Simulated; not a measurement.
Write the native input for the program that does the following.

- Task: single point
- Functional: r2SCANh
- Potentials or basis: built-in PAW
- Cutoff: 500 eV (not typed: the program's choice for these potentials)
- k mesh: 5 × 5 × 5
- Occupations: fermi-dirac, width 0.05 eV
- Spin: collinear spin, ferromagnetic start
- Starting moments: [2.0, 4.0] μB

Crystal: MnCo.

```
Co Mn
1.0
     2.85360    0.00000    0.00000
     0.00000    2.85360    0.00000
     0.00000    0.00000    2.85360
Co Mn
1 1
Direct
  0.50000 0.50000 0.50000
  0.00000 0.00000 0.00000
```

The cell comes from a database or a generator and needn't be the stable form of this composition.

One way to write it, as run:

input

```
crystal:
  lattice:
    - [2.8536, 0.0, 0.0]
    - [0.0, 2.8536, 0.0]
    - [0.0, 0.0, 2.8536]
  atoms:
    - { symbol: Co, position: [0.5, 0.5, 0.5], spin: 2.0 }
    - { symbol: Mn, position: [0.0, 0.0, 0.0], spin: 4.0 }
hamiltonian:
  xc: r2scanh
  pseudopotentials: { kind: paw }
magnetization:
  spin_polarized: true
kpoints:
  mp_grid: { grid: [5, 5, 5] }
scf:
  occupations: { method: fermi_dirac, width: 0.05 }
output:
  forces: true
  stress: true
  eigenvalues: true
```

It gave:

The pressure is -1.3 GPa and the band gap on the k mesh is none (metal or under the smearing width). The net moment is 4.00 μB per cell, the absolute moment is 4.64 μB per cell and the site moments are Co +0.91; Mn +3.28 μB.

Caveat: the k mesh is coarse (spacing up to 0.44 Å⁻¹), so the values aren't converged, least of all with exact exchange; the magnetic or orbital state may not be the lowest; the PAW data sets come from PBE, with cores solved anew for the run's functional, which leaves a small shift of forces and pressure; the thresholds are loose for stress.

Run time: 28 s on 1 × NVIDIA H100 80GB HBM3 with 2 threads of AMD EPYC 7R13 Processor (Zen 3), on a shared host, peak memory 1.7 GiB.
